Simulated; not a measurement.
# ZrRu: stress in a strained cell

ZrRu is deformed so: zz strain of -1 %. What stress and forces result, by LAPW, PAW and all-electron datasets made for the crystal?

Program: an electronic-structure code. Level of theory: DFT PBEsol, scalar-relativistic. These are calculated values, not measurements.

**1. The starting structure**

Symmetry: Pm-3m, No. 221, cubic system. Conventional cell: a = 3.250 Å, b = 3.250 Å, c = 3.250 Å, α = 90.00°, β = 90.00°, γ = 90.00°. Zr (site symmetry m-3m) is surrounded by 8 Ru at 2.81 Å. Around Ru (site symmetry m-3m) lie 8 Zr at 2.81 Å.

As a file:

```xyz
2
Lattice="3.2500 0.0000 0.0000 0.0000 3.2500 0.0000 0.0000 0.0000 3.2500" Properties=species:S:1:pos:R:3 pbc="T T T"
Zr    1.6250    1.6250    1.6250
Ru    0.0000    0.0000    0.0000
```

Atoms are numbered in the order of the input: Zr1, Ru2.

**2. After the deformation**

Space group Pm-3m before, P4/mmm after.

**3. Full-potential LAPW**

Contents of input.yaml:

```yaml
crystal:
  lattice:
    - [3.25, 0.0, 0.0]
    - [0.0, 3.25, 0.0]
    - [0.0, 0.0, 3.2175]
  atoms:
    - { symbol: Zr, position: [0.5, 0.5, 0.5] }
    - { symbol: Ru, position: [0.0, 0.0, 0.0] }
kpoints:
  mp_grid: { grid: [13, 13, 13] }
  band_path:
    path:
      - [0.0, 0.0, 0.0]
      - [0.0, 0.5, 0.0]
      - [0.5, 0.5, 0.0]
      - [0.0, 0.0, 0.0]
      - [0.0, 0.0, 0.5]
      - [0.0, 0.5, 0.5]
      - [0.5, 0.5, 0.5]
      - [0.0, 0.0, 0.5]
      - [0.0, 0.5, 0.0]
    npoints: 5
scf:
  occupations: { method: fermi_dirac, width: 0.08 }
hamiltonian:
  xc: pbesol
  pseudopotentials: { kind: all_electron, lapw: { basis_error: 0.00025 } }
output:
  forces: true
  stress: true
  eigenvalues: true
```

Command:

```bash
> dft run input.yaml --threads 1 --pin off --max-ram 3072MiB --backend cpu --events-out ev --progress --plain --runs-dir out
```

Standard output (excerpt; [...] marks lines left out):

```text
LAPW: plane waves up to 8.408 Å⁻¹, error target 2.5e-4 eV per atom; small_component_spin mean_spin; Zr in spheres of 1.365 Å, 30 of its electrons in bands, Dirac shells []; Ru in spheres of 1.440 Å, 26 of its electrons in bands, Dirac shells []
[...]
Pseudopotentials: kind: all_electron
Pseudopotential: Zr, LAPW, valence charge 30, Koelling and Harmon's equation, gaussian nucleus
Pseudopotential: Ru, LAPW, valence charge 26, Koelling and Harmon's equation, gaussian nucleus
Functional definition: PBEsol
[...]
Crystal: 2 atoms, lattice volume = 33.985 Å³
Basis set: ecut = 269.33158812898813 eV, 341 PW (Γ), exchange–correlation at level 2
Bands: 34, of which v1, the nominal top of the filled ones, is band 28 counted from 1 (27 counted from 0)
Symmetry: 16 space group operations
Space group: P4/mmm (ITA 123), of the structure as read, at distance tolerance 3.2e-5 Å
k-points: 196 of 2197
[...]
SCF iter   1: F=—  HF=-221107.275696 eV  |F-HF|=—  |Δ(HF+E_count)|=         —  Δρ=4.90e-2  dr2=9.56e-1  ethr=1.70e-3  ⟨swp⟩=2.0  Hψ=41041  notcnv=0
[...]
the basis was enlarged: its passes take 1.5 MiB over the memory plan, 1 of 1 planned eigensolver slots
[...]
SCF iter  12: F=-221106.224556 eV  HF=-221106.224556 eV  |F-HF|=1.10e-8  |Δ(HF+E_count)|=   4.78e-8  Δρ=5.14e-6  dr2=1.06e-8  ethr=4.43e-10  ⟨swp⟩=2.0  Hψ=19906  notcnv=0
[...]
NSCF: frozen V_eff on 41 k-points
SCF converged after 12 iterations
Free energy (F): -221106.224556 eV
[...]
E sigma→0 (E₀):  -221106.218173 eV
Entropy (-TS):   -0.012767 eV (-6.383 meV/atom)
Fermi energy:    21.157347 eV
[...]
--- Forces (eV/Å), atoms counted from 1 ---
  atom   1  Zr     0.00000000     0.00000000     0.00000000
  atom   2  Ru     0.00000000     0.00000000     0.00000000
[...]
--- Stress (GPa, compression-positive) ---
       -2.026678       0.000000       0.000000
        0.000000      -2.026678       0.000000
        0.000000       0.000000       0.318459
  P = ⅓ Tr σ = -1.2450 GPa (-12.450 kbar)
--- Band table (eV; the first three rows and the last of 196) ---
[...]
```

Run time: 88 s. Hardware: 1 thread of Intel Xeon Platinum 8488C (Sapphire Rapids), shared host; peak memory 0.86 GiB.

This run gives: pressure -1.24 GPa; no gap.

**4. PAW with frozen cores**

Contents of input.yaml:

```yaml
crystal:
  lattice:
    - [3.25, 0.0, 0.0]
    - [0.0, 3.25, 0.0]
    - [0.0, 0.0, 3.2175]
  atoms:
    - { symbol: Zr, position: [0.5, 0.5, 0.5] }
    - { symbol: Ru, position: [0.0, 0.0, 0.0] }
kpoints:
  mp_grid: { grid: [13, 13, 13] }
scf:
  occupations: { method: fermi_dirac, width: 0.08 }
hamiltonian:
  xc: pbesol
  pseudopotentials: { kind: paw }
output:
  forces: true
  stress: true
  eigenvalues: true
  efg: { contact_densities: true }
```

Command:

```bash
> dft run input.yaml --threads 1 --pin off --max-ram 3072MiB --backend cpu --events-out ev --progress --plain --runs-dir out
```

Standard output (excerpt; [...] marks lines left out):

```text
Zr, Ru: output.efg is read without spin–orbit coupling, which moves field gradients at and beside such atoms by some per cent and up to a factor of two; PAW files take it under magnetization.noncollinear and magnetization.spin_orbit
[...]
Pseudopotentials: kind: paw
Pseudopotential: Zr, paw, valence charge 12, recommended cutoff 420 eV (normal)
Pseudopotential: Ru, paw, valence charge 16, recommended cutoff 420 eV (normal)
[... 1 set-up line as earlier in the session ...]
[...]
Crystal: 2 atoms, lattice volume = 33.985 Å³
Basis set: ecut = 420 eV, 683 PW (Γ), exchange–correlation on 48×48×48 points (8 copies of the dense FFT grid, shifted against one another)
Bands: 18, of which v1, the nominal top of the filled ones, is band 14 counted from 1 (13 counted from 0)
[... 2 set-up lines as earlier in the session ...]
k-points: 196 of 2197
[...]
  atom   1  Zr     0.00000000     0.00000000     0.00000000
  atom   2  Ru    -0.00000000     0.00000000     0.00000000
[...]
--- Stress (GPa, compression-positive) ---
       -2.024927       0.000000       0.000000
        0.000000      -2.024927       0.000000
        0.000000       0.000000       0.319876
  P = ⅓ Tr σ = -1.2433 GPa (-12.433 kbar)
--- PAW observables at the nuclei: V_zz in 10²¹ V/m², potentials from the cell's mean, atoms counted from 1 ---
  atom   1  Zr V_zz =    +0.126596   η = 0.0000   by run symmetry: allowed
            electrostatic potential = -5933.909846 V   contact ρ = 489732.448802 e/Å³
  atom   2  Ru V_zz =    -1.018203   η = 0.0000   by run symmetry: allowed
            electrostatic potential = -6801.128942 V   contact ρ = 718379.102768 e/Å³
--- Band table (eV; the first three rows and the last of 196) ---
  k-point 0: bands = ["-53.4480", "-29.6730", "-23.4630", "-23.4630", "-23.4489", "-7.5381", "-7.5381", "-7.5211", "12.2353", "14.1163", "14.1407", "17.3511", "17.4364", "17.4364", "20.7857", "20.9166", "23.9925", "23.9925"]
[...]
```

Wall time 7.6 s (1 thread of Intel Xeon Platinum 8488C (Sapphire Rapids), shared host); peak memory 0.5 GiB.

This run gives: pressure -1.24 GPa; no gap; Vzz Zr1 0.13 (η = 0.00), Ru2 -1.02 (η = 0.00) (10²¹ V/m²).

**5. Datasets made for this crystal**

Changes to input.yaml since step 4:

```diff
@@ -14,3 +14,3 @@
   xc: pbesol
-  pseudopotentials: { kind: paw }
+  pseudopotentials: { kind: all_electron, datasets: crystal }
 output:
```

Command:

```bash
> dft run input.yaml --threads 1 --pin off --max-ram 3072MiB --backend cpu --events-out ev --progress --plain --runs-dir out
```

Standard output (excerpt; [...] marks lines left out):

```text
[...]
band count auto-derived: 21 (N_el = 28.0; filled up to band 14; 18 by the electrons, moments and atoms)
Zr, Ru: output.efg is read without spin–orbit coupling, which moves field gradients at and beside such atoms by some per cent and up to a factor of two; PAW files take it under magnetization.noncollinear and magnetization.spin_orbit
[...]
[... 1 set-up line as earlier in the session ...]
Pseudopotential: Zr, paw, valence charge 12, recommended cutoff 260 eV (normal), Koelling and Harmon's equation, gaussian nucleus
Pseudopotential: Ru, paw, valence charge 16, recommended cutoff 260 eV (normal), Koelling and Harmon's equation, gaussian nucleus
[... 1 set-up line as earlier in the session ...]
[...]
Crystal: 2 atoms, lattice volume = 33.985 Å³
Basis set: ecut = 260 eV, 333 PW (Γ), exchange–correlation on 36×36×36 points (8 copies of the dense FFT grid, shifted against one another)
[...]
  atom   1  Zr     0.00000000     0.00000000     0.00000000
  atom   2  Ru    -0.00000000    -0.00000000     0.00000000
[...]
--- Stress (GPa, compression-positive) ---
       -2.024264       0.000000       0.000000
        0.000000      -2.024264       0.000000
        0.000000       0.000000       0.320895
  P = ⅓ Tr σ = -1.2425 GPa (-12.425 kbar)
--- PAW observables at the nuclei: V_zz in 10²¹ V/m², potentials from the cell's mean, atoms counted from 1 ---
  atom   1  Zr V_zz =    +0.127474   η = 0.0000   by run symmetry: allowed
            electrostatic potential = -5931.986519 V   contact ρ = 489794.721480 e/Å³
  atom   2  Ru V_zz =    -1.059143   η = 0.0000   by run symmetry: allowed
            electrostatic potential = -6799.434526 V   contact ρ = 718407.663898 e/Å³
--- Band table (eV; the first three rows and the last of 196) ---
  k-point 0: bands = ["-51.3296", "-27.5620", "-21.3454", "-21.3454", "-21.3315", "-5.4277", "-5.4277", "-5.4107", "14.3443", "16.2261", "16.2504", "19.4603", "19.5456", "19.5456", "22.8973", "23.0283", "26.1049", "26.1049", "26.1116"]
[...]
```

Run time: 29 s. Hardware: 1 thread of Intel Xeon Platinum 8488C (Sapphire Rapids), shared host; peak memory 0.77 GiB.

Read from it: pressure -1.24 GPa; no gap; Vzz Zr1 0.13 (η = 0.00), Ru2 -1.06 (η = 0.00) (10²¹ V/m²).

**6. Side by side**

Stress (GPa, compression positive):

```tsv
method	xx	yy	zz	yz	xz	xy
LAPW	-2.03	-2.03	0.32	0.00	0.00	0.00
PAW	-2.02	-2.02	0.32	0.00	0.00	0.00
crystal datasets	-2.02	-2.02	0.32	0.00	0.00	0.00
```

| method | pressure (GPa) | Vzz Zr1 (10²¹ V/m²) | Vzz Ru2 (10²¹ V/m²) | SCF cycles, all passes |
| --- | --- | --- | --- | --- |
| LAPW | -1.24 | – | – | 12 |
| PAW | -1.24 | 0.13 | -1.02 | 6 |
| crystal datasets | -1.24 | 0.13 | -1.06 | 10 |

**7. Outcome**

```
                                 quantity                                              value
                                 pressure  LAPW -1.24, PAW -1.24, crystal datasets -1.24 GPa
largest shear or deviatoric stress (LAPW)                                           1.56 GPa
```

The largest part of the stress beyond the pressure is 1.56 GPa in size, in the zz component; the atoms are carried along and not relaxed. No run of the undeformed cell stands beside it, so the pressure holds what the given cell had before the change. PAW: stress within 0.01 GPa of LAPW. Crystal datasets: stress within 0.01 GPa of LAPW.
